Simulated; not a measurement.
# K2CaC2O6 (Butschliite): field gradients as cell or settings change, part 3 of 3

Starting from relaxed positions, K2CaC2O6 (Butschliite) is deformed in several ways, and the gradients at the nuclei are followed. The cell is an entry of the Crystallography Open Database (COD).

DFT, PBE, plane-wave PAW, default files, scalar-relativistic. The steps go on from the part before.

### 4 Volume scaled by 1.06, ions relaxed

Input file input.yaml:

```yaml
crystal:
  lattice:
    - [2.7438800664, 1.584179895, 6.1706968013]
    - [-2.7438800664, 1.584179895, 6.1706968013]
    - [0.0, -3.1683597899, 6.1706968013]
  atoms:
    - { symbol: K, position: [0.2093739027, 0.2093739027, 0.2093739027] }
    - { symbol: K, position: [0.7906260973, 0.7906260973, 0.7906260973] }
    - { symbol: Ca, position: [0.0, 0.0, 0.0] }
    - { symbol: C, position: [0.5878533175, 0.5878533175, 0.5878533175] }
    - { symbol: C, position: [0.4121466825, 0.4121466825, 0.4121466825] }
    - { symbol: O, position: [0.7262633134, 0.3093831034, 0.7262633134] }
    - { symbol: O, position: [0.7262633134, 0.7262633134, 0.3093831034] }
    - { symbol: O, position: [0.3093831034, 0.7262633134, 0.7262633134] }
    - { symbol: O, position: [0.2737366866, 0.6906168966, 0.2737366866] }
    - { symbol: O, position: [0.6906168966, 0.2737366866, 0.2737366866] }
    - { symbol: O, position: [0.2737366866, 0.2737366866, 0.6906168966] }
kpoints:
  mp_grid: { grid: [5, 5, 5] }
scf:
  occupations: { method: fermi_dirac, width: 0.02 }
hamiltonian:
  xc: pbe
  pseudopotentials: { kind: paw }
output:
  forces: true
  stress: true
  populations: true
  efg:
    quadrupole_moments_barn: { K: 0.0603, Ca: -0.0408, O: -0.02558 }
    contact_densities: true
  write_density: true
  write_potential: true
  elf: true
  volumetric_format: npy
relax:
  f_tol: 0.02
  max_steps: 60
```

The run is started by

```console
> dft run input.yaml --threads 1 --pin off --max-ram 3072MiB --backend cpu --events-out ev --progress --plain --runs-dir out
```

The program printed:

```text
Warning: output.stress: scf.convergence.dr2_threshold = 1e-7 eV (the SCF's general default) is looser than the 1.1e-9 eV advised for a printed stress (1e-10 eV for each atom of the cell: 11). What an SCF threshold leaves in a stress goes as its square root, and in the free energy as the threshold itself, and one threshold admits the most on a small cell: of the crystals measured, under no hybrid functional and no lock of the moments, on runs that ended without the residual-converged pass, on stresses that held no estimate of that error, the worst erred by over 100 MPa in a component at 1e-7 eV an atom and by under 5 at 1e-10. Every solve of this run answers to scf.convergence.dr2_threshold, and the tensor of one is reported: a single SCF on the reported geometry and on this run's grids (its basis.xc_grid and basis.ecutrho_ratio typed), with scf.convergence.dr2_threshold at 1.1e-9 eV or tighter, prints it and tightens no other solve. Else set scf.convergence.dr2_threshold to 1.1e-9 eV or tighter. The threshold is an SCF's pass mark: one that does not reach it within its budget of iterations ends unconverged, or closes short of it on a stop that the run arms, and scf.convergence.dr2_threshold's page says what that costs each kind of run
Warning: RAYON_NUM_THREADS=1 ignored (pool sized by the plan → 1); use --threads N
[... 11 set-up lines as earlier in the session ...]
Crystal: 11 atoms, lattice volume = 160.937 Å³
Basis set: ecut = 420 eV, 3165 PW (Γ), exchange–correlation on 96×96×96 points (8 copies of the dense FFT grid, shifted against one another)
Bands: 47, of which v1, the nominal top of the filled ones, is band 36 counted from 1 (35 counted from 0)
[... 1 set-up line as earlier in the session ...]
Space group: R-3m (ITA 166), of the structure as read, at distance tolerance 5.4e-5 Å
k-points: 19 of 125
[... 12 set-up lines as earlier in the session ...]
SCF iter   1: F=—  HF=-8806.237680 eV  |F-HF|=—  |Δ(HF+E_count)|=         —  Δρ=1.03e-3  dr2=4.28e-4  ethr=1.77e-3  ⟨swp⟩=8.6  Hψ=4298  notcnv=0  defer=8
preconditioner: auto → Resta (q_TF=auto, 2.386 Å⁻¹)  ε∞=3.1  [insulator: Δε(μ)=4.359 eV  Ē_g=16.224 eV  σ=0.020 eV  W_gap=1.00  n_scr=34 (ndim 8)  ℏωp=23.8 eV  f_vac=0.077  D(μ)=0.00/eV (n_scr^D=0)  ε∞_Penn≈3.1]
SCF iter   2: F=—  HF=-8806.240986 eV  |F-HF|=—  |Δ(HF+E_count)|=   3.31e-3  Δρ=5.50e-4  dr2=1.04e-4  ethr=5.94e-7  ⟨swp⟩=3.1  Hψ=2367  notcnv=0  defer=81
SCF iter   3: F=—  HF=-8806.241839 eV  |F-HF|=—  |Δ(HF+E_count)|=   8.53e-4  Δρ=1.43e-4  dr2=1.29e-5  ethr=1.44e-7  ⟨swp⟩=2.0  Hψ=1432  notcnv=0  defer=81
iter 4 did not close the SCF: its close was put off for the readings that it lacked (scf_convergence_deferred on its scf_iter line)
SCF iter   4: F=-8806.241879 eV  HF=-8806.241877 eV  |F-HF|=2.26e-6  |Δ(HF+E_count)|=   3.76e-5  Δρ=4.88e-5  dr2=2.24e-6  ethr=1.79e-8  ⟨swp⟩=2.0  Hψ=1432  notcnv=0  defer=81
iter 5 did not close the SCF: its close was put off for the readings that it lacked (scf_convergence_deferred on its scf_iter line)
SCF iter   5: F=-8806.241880 eV  HF=-8806.241879 eV  |F-HF|=2.94e-7  |Δ(HF+E_count)|=   2.77e-6  Δρ=2.27e-5  dr2=4.47e-7  ethr=3.11e-9  ⟨swp⟩=2.0  Hψ=1432  notcnv=0  defer=81
SCF iter   6: F=-8806.241880 eV  HF=-8806.241880 eV  |F-HF|=3.15e-8  |Δ(HF+E_count)|=   3.97e-7  Δρ=5.86e-6  dr2=3.02e-8  ethr=6.21e-10  ⟨swp⟩=6.8  Hψ=5944  notcnv=0
SCF 1 converged in 6 iterations: F = -8806.241880 eV  dr2 = 3.02e-8
relax step   1: F+E_penalty+E_count = -8806.24187991 eV  Δ(F+E_penalty+E_count) = +0.000e0 eV  max|allowed force component| = 1.243e0 eV/Å  Δτ_max = 0.0000 Å  (6 SCF iters, dr2 threshold 1.00e-5 eV, accepted)
[... 2 set-up lines as earlier in the session ...]
iter 1 solved again at ethr=9.09e-5 eV; its pass at ethr=3.10e-3 eV (dr2=6.55e-2 eV) is discarded
SCF iter   1: F=—  HF=-8806.311720 eV  |F-HF|=—  |Δ(HF+E_count)|=         —  Δρ=1.05e-2  dr2=6.67e-2  ethr=9.09e-5  ⟨swp⟩=2.0  Hψ=3680  notcnv=0  defer=88
preconditioner: auto → Resta (q_TF=auto, 2.386 Å⁻¹)  ε∞=3.1  [insulator: Δε(μ)=4.215 eV  Ē_g=16.332 eV  σ=0.020 eV  W_gap=1.00  n_scr=34 (ndim 8)  ℏωp=23.8 eV  f_vac=0.082  D(μ)=0.00/eV (n_scr^D=0)  ε∞_Penn≈3.1]
SCF iter   2: F=—  HF=-8806.303349 eV  |F-HF|=—  |Δ(HF+E_count)|=   8.37e-3  Δρ=5.01e-3  dr2=1.36e-2  ethr=9.09e-5  ⟨swp⟩=2.4  Hψ=1290  notcnv=0  defer=88
SCF iter   3: F=—  HF=-8806.304171 eV  |F-HF|=—  |Δ(HF+E_count)|=   8.22e-4  Δρ=1.30e-3  dr2=1.92e-3  ethr=1.89e-5  ⟨swp⟩=2.2  Hψ=1371  notcnv=0  defer=88
SCF iter   4: F=—  HF=-8806.304021 eV  |F-HF|=—  |Δ(HF+E_count)|=   1.51e-4  Δρ=3.96e-4  dr2=2.89e-4  ethr=2.66e-6  ⟨swp⟩=2.0  Hψ=1461  notcnv=0  defer=88
SCF iter   5: F=-8806.304027 eV  HF=-8806.304021 eV  |F-HF|=6.75e-6  |Δ(HF+E_count)|=   1.66e-7  Δρ=8.92e-5  dr2=2.16e-5  ethr=1.34e-7  ⟨swp⟩=8.2  Hψ=6862  notcnv=0
SCF 2 converged in 5 iterations: F = -8806.304027 eV  dr2 = 2.16e-5
relax step   2: F+E_penalty+E_count = -8806.30402728 eV  Δ(F+E_penalty+E_count) = -6.215e-2 eV  max|allowed force component| = 7.478e-1 eV/Å  Δτ_max = 0.0759 Å  (5 SCF iters, dr2 threshold 9.65e-5 eV, accepted)
SCF iter   1: F=—  HF=-8806.331347 eV  |F-HF|=—  |Δ(HF+E_count)|=         —  Δρ=4.55e-3  dr2=1.84e-2  ethr=1.40e-4  ⟨swp⟩=5.0  Hψ=2499  notcnv=0  defer=86
preconditioner: auto → Resta (q_TF=auto, 2.386 Å⁻¹)  ε∞=3.1  [insulator: Δε(μ)=4.345 eV  Ē_g=16.373 eV  σ=0.020 eV  W_gap=1.00  n_scr=34 (ndim 8)  ℏωp=23.8 eV  f_vac=0.081  D(μ)=0.00/eV (n_scr^D=0)  ε∞_Penn≈3.1]
SCF iter   2: F=—  HF=-8806.327307 eV  |F-HF|=—  |Δ(HF+E_count)|=   4.04e-3  Δρ=2.03e-3  dr2=2.94e-3  ethr=2.56e-5  ⟨swp⟩=2.3  Hψ=1533  notcnv=0  defer=86
SCF iter   3: F=—  HF=-8806.326859 eV  |F-HF|=—  |Δ(HF+E_count)|=   4.47e-4  Δρ=5.35e-4  dr2=2.74e-4  ethr=4.08e-6  ⟨swp⟩=2.0  Hψ=1263  notcnv=0  defer=86
SCF iter   4: F=—  HF=-8806.326818 eV  |F-HF|=—  |Δ(HF+E_count)|=   4.17e-5  Δρ=1.59e-4  dr2=3.74e-5  ethr=3.81e-7  ⟨swp⟩=2.0  Hψ=1439  notcnv=0  defer=86
SCF iter   5: F=-8806.326814 eV  HF=-8806.326813 eV  |F-HF|=1.23e-6  |Δ(HF+E_count)|=   5.09e-6  Δρ=4.52e-5  dr2=3.21e-6  ethr=4.85e-8  ⟨swp⟩=10.0  Hψ=7423  notcnv=0
SCF 3 converged in 5 iterations: F = -8806.326814 eV  dr2 = 3.21e-6
relax step   3: F+E_penalty+E_count = -8806.32681376 eV  Δ(F+E_penalty+E_count) = -2.279e-2 eV  max|allowed force component| = 3.118e-1 eV/Å  Δτ_max = 0.0283 Å  (5 SCF iters, dr2 threshold 3.49e-5 eV, accepted)
[... 7 lines left out ...]
relax step   4: F+E_penalty+E_count = -8806.33385168 eV  Δ(F+E_penalty+E_count) = -7.038e-3 eV  max|allowed force component| = 9.872e-2 eV/Å  Δτ_max = 0.0118 Å  (4 SCF iters, dr2 threshold 1.69e-5 eV, accepted)
[... 7 lines left out ...]
relax step   5: F+E_penalty+E_count = -8806.33480393 eV  Δ(F+E_penalty+E_count) = -9.523e-4 eV  max|allowed force component| = 4.440e-2 eV/Å  Δτ_max = 0.0051 Å  (5 SCF iters, dr2 threshold 9.77e-7 eV, accepted)
SCF iter   1: F=—  HF=-8806.335362 eV  |F-HF|=—  |Δ(HF+E_count)|=         —  Δρ=9.72e-4  dr2=1.43e-3  ethr=7.51e-6  ⟨swp⟩=3.1  Hψ=2072  notcnv=0  defer=87
preconditioner: auto → Resta (q_TF=auto, 2.386 Å⁻¹)  ε∞=3.1  [insulator: Δε(μ)=4.300 eV  Ē_g=16.328 eV  σ=0.020 eV  W_gap=1.00  n_scr=34 (ndim 8)  ℏωp=23.8 eV  f_vac=0.080  D(μ)=0.00/eV (n_scr^D=0)  ε∞_Penn≈3.1]
SCF iter   2: F=—  HF=-8806.334988 eV  |F-HF|=—  |Δ(HF+E_count)|=   3.74e-4  Δρ=4.34e-4  dr2=2.52e-4  ethr=1.99e-6  ⟨swp⟩=2.0  Hψ=1157  notcnv=0  defer=87
SCF iter   3: F=—  HF=-8806.334933 eV  |F-HF|=—  |Δ(HF+E_count)|=   5.53e-5  Δρ=9.92e-5  dr2=1.44e-5  ethr=3.50e-7  ⟨swp⟩=2.0  Hψ=1224  notcnv=0  defer=87
SCF iter   4: F=—  HF=-8806.335090 eV  |F-HF|=—  |Δ(HF+E_count)|=   1.57e-4  Δρ=3.89e-5  dr2=2.40e-6  ethr=2.00e-8  ⟨swp⟩=2.4  Hψ=1429  notcnv=0  defer=87
SCF iter   5: F=—  HF=-8806.335090 eV  |F-HF|=—  |Δ(HF+E_count)|=   1.58e-7  Δρ=1.81e-5  dr2=3.88e-7  ethr=3.34e-9  ⟨swp⟩=2.0  Hψ=1433  notcnv=0  defer=87
SCF iter   6: F=-8806.335090 eV  HF=-8806.335090 eV  |F-HF|=2.68e-8  |Δ(HF+E_count)|=   2.75e-8  Δρ=4.70e-6  dr2=2.73e-8  ethr=1.39e-10  ⟨swp⟩=9.0  Hψ=5574  notcnv=0
SCF 6 converged in 6 iterations: F = -8806.335090 eV  dr2 = 2.73e-8
relax step   6: F+E_penalty+E_count = -8806.33509024 eV  Δ(F+E_penalty+E_count) = -2.863e-4 eV  max|allowed force component| = 6.205e-3 eV/Å  Δτ_max = 0.0099 Å  (6 SCF iters, accepted)
NSCF: frozen V_eff on 19 k-points
the band table was solved once a step of the walk had ended and its energy, with any forces and stress, was formed, with the checks that follow a solve (4494 applications of the Hamiltonian). They found nothing against the state; the energy, forces and stress were not computed again (output.eigenvalues in the input reference)
SCF converged after 6 iterations
Free energy (F): -8806.335090 eV
Harris-Foulkes:  -8806.335090 eV  (|F-HF|=2.68e-8)
Internal energy: -8806.335090 eV  (E = F + TS)
E sigma→0 (E₀):  -8806.335090 eV
Fermi energy:    6.378316 eV
--- Per-component energies (eV) ---
  E_band       = -517.921795
  E_kinetic    = 2021.824558
  E_local      = -4697.332515  (includes V_loc(G=0)·N_el)
  E_nonlocal   = 430.982711
  E_hartree    = 1631.370828
  E_xc         = -946.182565
  E_vxc        = -1184.359496  (∫ρ·V_xc dr)
  E_paw        = -3570.589681  (= ΣΔE_a)
  E_vpaw       = -351.794845  (= ΣTr[D̂ρ^β])
  E_aug_tail   = 0.014866  (compensation charges beyond the density's cutoff)
  E_ewald      = -3676.423292
  E_smearing   = -0.000000  (= −TS)
  E_closure    = -0.000000  (closes the sum)
  Σ components = -8806.335090   (vs F -8806.335090, Δ=0.00e0)
--- Forces (eV/Å), atoms counted from 1 ---
  atom   1  K      0.00000000     0.00000000     0.00006134
  atom   2  K      0.00000000    -0.00000000    -0.00006134
  atom   3  Ca     0.00000000     0.00000000     0.00000000
  atom   4  C      0.00000000     0.00000000     0.00620486
  atom   5  C      0.00000000    -0.00000000    -0.00620486
  atom   6  O     -0.00369526     0.00213346    -0.00046913
  atom   7  O      0.00000000    -0.00426692    -0.00046913
  atom   8  O      0.00369526     0.00213346    -0.00046913
  atom   9  O      0.00369526    -0.00213346     0.00046913
  atom  10  O     -0.00369526    -0.00213346     0.00046913
  atom  11  O      0.00000000     0.00426692     0.00046913
  max |Σ_I F_I| component: 4.34e-18 eV/Å
--- Stress (GPa, compression-positive) ---
       -1.210946       0.000000      -0.000000
        0.000000      -1.210946       0.000000
        0.000000       0.000000      -0.151872
  P = ⅓ Tr σ = -0.8579 GPa (-8.579 kbar)
--- PAW observables at the nuclei: V_zz in 10²¹ V/m², potentials from the cell's mean, atoms counted from 1 ---
  atom   1  K  V_zz =    +2.283487   η = 0.0000   by run symmetry: allowed   C_q = +3.3294 MHz
            electrostatic potential = -2064.348509 V   contact ρ = 34766.732229 e/Å³
  atom   2  K  V_zz =    +2.283487   η = 0.0000   by run symmetry: allowed   C_q = +3.3294 MHz
            electrostatic potential = -2064.348509 V   contact ρ = 34766.732229 e/Å³
  atom   3  Ca V_zz =    +0.465138   η = 0.0000   by run symmetry: allowed   C_q = -0.4589 MHz
            electrostatic potential = -2212.306863 V   contact ρ = 41252.508306 e/Å³
  atom   4  C  V_zz =    +2.557394   η = 0.0000   by run symmetry: allowed
            electrostatic potential = -408.180756 V   contact ρ = 867.139434 e/Å³
  atom   5  C  V_zz =    +2.557394   η = 0.0000   by run symmetry: allowed
            electrostatic potential = -408.180756 V   contact ρ = 867.139434 e/Å³
  atom   6  O  V_zz =   +12.186905   η = 0.9655   by run symmetry: allowed   C_q = -7.5379 MHz
            electrostatic potential = -619.535458 V   contact ρ = 2156.165625 e/Å³
  atom   7  O  V_zz =   +12.186905   η = 0.9655   by run symmetry: allowed   C_q = -7.5379 MHz
            electrostatic potential = -619.535458 V   contact ρ = 2156.165625 e/Å³
  atom   8  O  V_zz =   +12.186905   η = 0.9655   by run symmetry: allowed   C_q = -7.5379 MHz
            electrostatic potential = -619.535458 V   contact ρ = 2156.165625 e/Å³
  atom   9  O  V_zz =   +12.186905   η = 0.9655   by run symmetry: allowed   C_q = -7.5379 MHz
            electrostatic potential = -619.535458 V   contact ρ = 2156.165625 e/Å³
  atom  10  O  V_zz =   +12.186905   η = 0.9655   by run symmetry: allowed   C_q = -7.5379 MHz
            electrostatic potential = -619.535458 V   contact ρ = 2156.165625 e/Å³
  atom  11  O  V_zz =   +12.186905   η = 0.9655   by run symmetry: allowed   C_q = -7.5379 MHz
            electrostatic potential = -619.535458 V   contact ρ = 2156.165625 e/Å³
--- Band table (eV; the first three rows and the last of 19) ---
  k-point 0: bands = ["-34.3838", "-24.3316", "-24.2728", "-17.4472", "-17.4415", "-15.6543", "-15.6543", "-15.4062", "-14.2952", "-14.2952", "-14.0661", "-14.0661", "-7.9257", "-7.9257", "-7.9177", "-7.8467", "-7.7160", "-7.7160", "-3.9570", "-3.4884", "-1.9001", "-1.8332", "-1.8332", "-1.6512", "-1.6512", "-0.9435", "2.0431", "2.0431", "2.3134", "2.3134", "2.6301", "2.6301", "2.7879", "2.7879", "4.0626", "4.2192", "8.5193", "8.7259", "9.4798", "10.4813", "10.4813", "10.8089", "11.9230", "11.9230", "12.2114", "12.2114", "12.4754"]
  k-point 1: bands = ["-34.3837", "-24.3260", "-24.2771", "-17.4725", "-17.4168", "-15.6575", "-15.5891", "-15.4958", "-14.3059", "-14.2235", "-14.1349", "-14.0572", "-7.9382", "-7.9220", "-7.9164", "-7.8128", "-7.7017", "-7.6981", "-3.7780", "-3.4955", "-1.8475", "-1.8373", "-1.8073", "-1.7498", "-1.6238", "-1.0016", "2.0715", "2.0879", "2.1424", "2.3326", "2.4227", "2.5802", "2.7473", "2.7614", "3.9141", "4.0847", "8.9062", "9.0019", "9.5231", "10.4653", "10.6365", "10.8122", "11.7587", "11.9770", "12.0291", "12.2380", "12.3697"]
  k-point 2: bands = ["-34.3836", "-24.3133", "-24.2877", "-17.5098", "-17.3752", "-15.6925", "-15.6627", "-15.3865", "-14.3402", "-14.3220", "-14.0638", "-14.0440", "-7.9488", "-7.9319", "-7.9018", "-7.7579", "-7.6782", "-7.6737", "-3.5649", "-3.3721", "-2.0324", "-1.8157", "-1.7645", "-1.7028", "-1.5770", "-1.0954", "1.8287", "2.0435", "2.1338", "2.1957", "2.3559", "2.4795", "2.7105", "2.7656", "3.6833", "3.8733", "9.3903", "9.4687", "9.9555", "10.4126", "10.7132", "10.8704", "11.3655", "11.7787", "12.1427", "12.2192", "12.3681"]
  k-point 18: bands = ["-34.3837", "-24.3256", "-24.2775", "-17.4718", "-17.4175", "-15.6562", "-15.5886", "-15.4976", "-14.3213", "-14.2312", "-14.1277", "-14.0429", "-7.9267", "-7.9189", "-7.9133", "-7.8110", "-7.7025", "-7.6999", "-3.7118", "-3.5618", "-1.8531", "-1.8276", "-1.7493", "-1.6041", "-1.6011", "-1.3272", "2.0764", "2.0881", "2.3188", "2.3824", "2.4718", "2.5107", "2.5539", "2.6577", "3.9624", "4.0408", "9.1397", "9.2095", "10.3591", "10.4786", "10.6596", "10.7587", "11.0052", "11.8289", "12.1684", "12.2728", "12.4852"]
--- Relaxed structure (6 steps of the walk, 6 accepted, 0 SCFs on fresh bases) ---
  F+E_penalty+E_count = -8806.33509024 eV   max|allowed force component| = 6.205e-3 eV/Å
  atoms:
    - { symbol: K, position: [0.21265682093362198, 0.21265682093362198, 0.212656820933622] }
    - { symbol: K, position: [0.7873431790663779, 0.7873431790663779, 0.787343179066378] }
    - { symbol: Ca, position: [-1.6341409094656458e-19, -1.849668916835365e-19, -1.2441643008841335e-19] }
    - { symbol: C, position: [0.5899739737271704, 0.5899739737271704, 0.5899739737271705] }
    - { symbol: C, position: [0.41002602627282936, 0.41002602627282936, 0.41002602627282936] }
    - { symbol: O, position: [0.7262220364804357, 0.3161006532535105, 0.7262220364804359] }
    - { symbol: O, position: [0.7262220364804358, 0.7262220364804358, 0.31610065325351056] }
    - { symbol: O, position: [0.3161006532535105, 0.7262220364804357, 0.7262220364804359] }
    - { symbol: O, position: [0.2737779635195642, 0.6838993467464893, 0.2737779635195642] }
    - { symbol: O, position: [0.6838993467464893, 0.2737779635195642, 0.2737779635195642] }
    - { symbol: O, position: [0.2737779635195642, 0.2737779635195642, 0.6838993467464894] }
--- Löwdin populations: 11 sites ---
  site symbol       q [e]
     0      K      8.1802
     1      K      8.1802
     2     Ca      8.2577
     3      C      3.3158
     4      C      3.3158
     5      O      6.6781
     6      O      6.6781
     7      O      6.6781
     8      O      6.6781
     9      O      6.6781
    10      O      6.6781
  spilling = 0.009463 (of n_electrons = 72.000000)
```

Run time: 24 s. Hardware: 1 thread of Intel Xeon 6975P-C (Granite Rapids), shared host; peak memory 0.56 GiB.

Step by step:

```csv
step,energy change (eV),largest force component (eV/Å)
1,0.0000,1.243
2,-0.0621,0.748
3,-0.0849,0.312
4,-0.0920,0.099
5,-0.0929,0.044
6,-0.0932,0.006
```

Atom 2 and its like (K) moved farthest, 0.061 Å; the mean move was 0.043 Å.

At the end: gap on the mesh 4.30 eV, largest force 0.006 eV/Å, pressure -0.9 GPa.

Beside the values of step 2 (V_zz in 10²¹ V/m²):

```csv
site,atoms,"V_zz, PBE relaxed","V_zz, V × 1.06","η, PBE relaxed","η, V × 1.06"
K,"1, 2",2.20,2.28,0.00,0.00
Ca,3,-0.15,0.47,0.00,0.00
C,"4, 5",2.60,2.56,0.00,0.00
O,"6, 7, 8, …",12.03,12.19,0.98,0.97
```

The sizes of the gradients above 0.15 moved by 2.6 % in the median, over a factor of two at the site that moves most (small gradients counted from 0.15; Ca, -0.15 to 0.47), with a change of sign at Ca.

Axes a, b and c in the maps are those of this run's conventional cell (a, b, c = 5.488, 5.488, 18.512 Å).

Density in a lattice plane of the grid's cell (edges 5.49 and 18.51 Å, at 0.000 of the third edge), which holds K and Ca and C.

Ten even steps from '0' (0.01 e/Å³) to '9' (6.91 e/Å³):
```
00000000
00000000
00000000
52000002
20017100
00000000
00000000
22100012
00000000
00000000
00000000
22100012
00000000
00000000
20017100
52000002
00000000
00000000
00000000
92000002
```
Columns run along the first of these edges and rows up along the second, over one cell in 8 and 20 even steps from the bottom left corner. Atoms in the plane (fractional): K at (0.00, 0.21), K at (0.00, 0.79), Ca at (0.00, 0.00), C at (0.00, 0.59), C at (0.00, 0.41).

ELF in the same plane.

Ten even steps from '0' (0.00) to '9' (0.88):
```
61660661
01750571
51000001
79046409
98097908
00068600
32200022
07960697
55710175
00000000
55710175
07960697
32200022
00068600
98097908
79046409
51000001
01750571
61660661
89000009
```
Columns run along the first of these edges and rows up along the second, over one cell in 8 and 20 even steps from the bottom left corner. Atoms in the plane (fractional): K at (0.00, 0.21), K at (0.00, 0.79), Ca at (0.00, 0.00), C at (0.00, 0.59), C at (0.00, 0.41).

Both are smooth fields of the valence electrons: close to the nuclei they are not physical.

Outside the cores ELF peaks at 0.89 beside O, off the lines to its neighbours, 0.7 Å from O; 0.86 on the C–O line, 0.6 Å from C; 0.84 on the O–C line, 0.6 Å from O.

### 5 The volume series side by side

```csv
V/V₀,pressure (GPa),K,Ca,C,O
0.99,2.6,2.16,-0.27,2.60,12.00
1.00,2.0,2.20,-0.15,2.60,12.03
1.06,-0.9,2.28,0.47,2.56,12.19
```

Columns: V_zz in 10²¹ V/m².

### 6 Simulated spectra, from step 2

⁴³Ca (I = 7/2, Q = -40.80 mb) in zero field: pure quadrupole lines, for atoms at rest. Strengths are squared matrix elements for a powder, against the strongest line of the same site.

```csv
site,count,line (MHz),strength
Ca,1,0.011,1.00
Ca,1,0.022,0.80
Ca,1,0.033,0.47
```

### 7 Results

This closing draws on all 3 parts.

| quantity | value |
| --- | --- |
| state (step 2) | gap on the mesh 4.53 eV, largest force 0.005 eV/Å, pressure 2.0 GPa |
| V_zz by site, step 2 (10²¹ V/m²) | K 2.20, Ca -0.15, C 2.60, O 12.03 |
| largest C_Q in size, step 2 | 7.44 MHz, ¹⁷O at O |
| step 3 (volume scaled by 0.99, ions relaxed) against step 2 | 1.0 % in the median, 76 % at the site that moves most (small gradients counted from 0.15; Ca, -0.15 to -0.27) |
| step 4 (volume scaled by 1.06, ions relaxed) against step 2 | 2.6 % in the median, over a factor of two at the site that moves most (small gradients counted from 0.15; Ca, -0.15 to 0.47), with a change of sign at Ca |
| exponent of V_zz against volume at O | 0.2 |

In words: Site O (1 C at 1.30 Å; also 1 Ca at 2.32 Å, 3 K at 2.82–2.98 Å) carries the largest gradient. The gradient at O goes roughly as volume to the power 0.2, so it grows as the cell expands. The ⁴³Ca zero-field lines reach up to 0.033 MHz, too low for direct NQR; such couplings are read from NMR line shapes.

The gaps are Kohn-Sham values of a semilocal functional, not quasiparticle or optical gaps. Such gaps usually fall short of the measured ones.
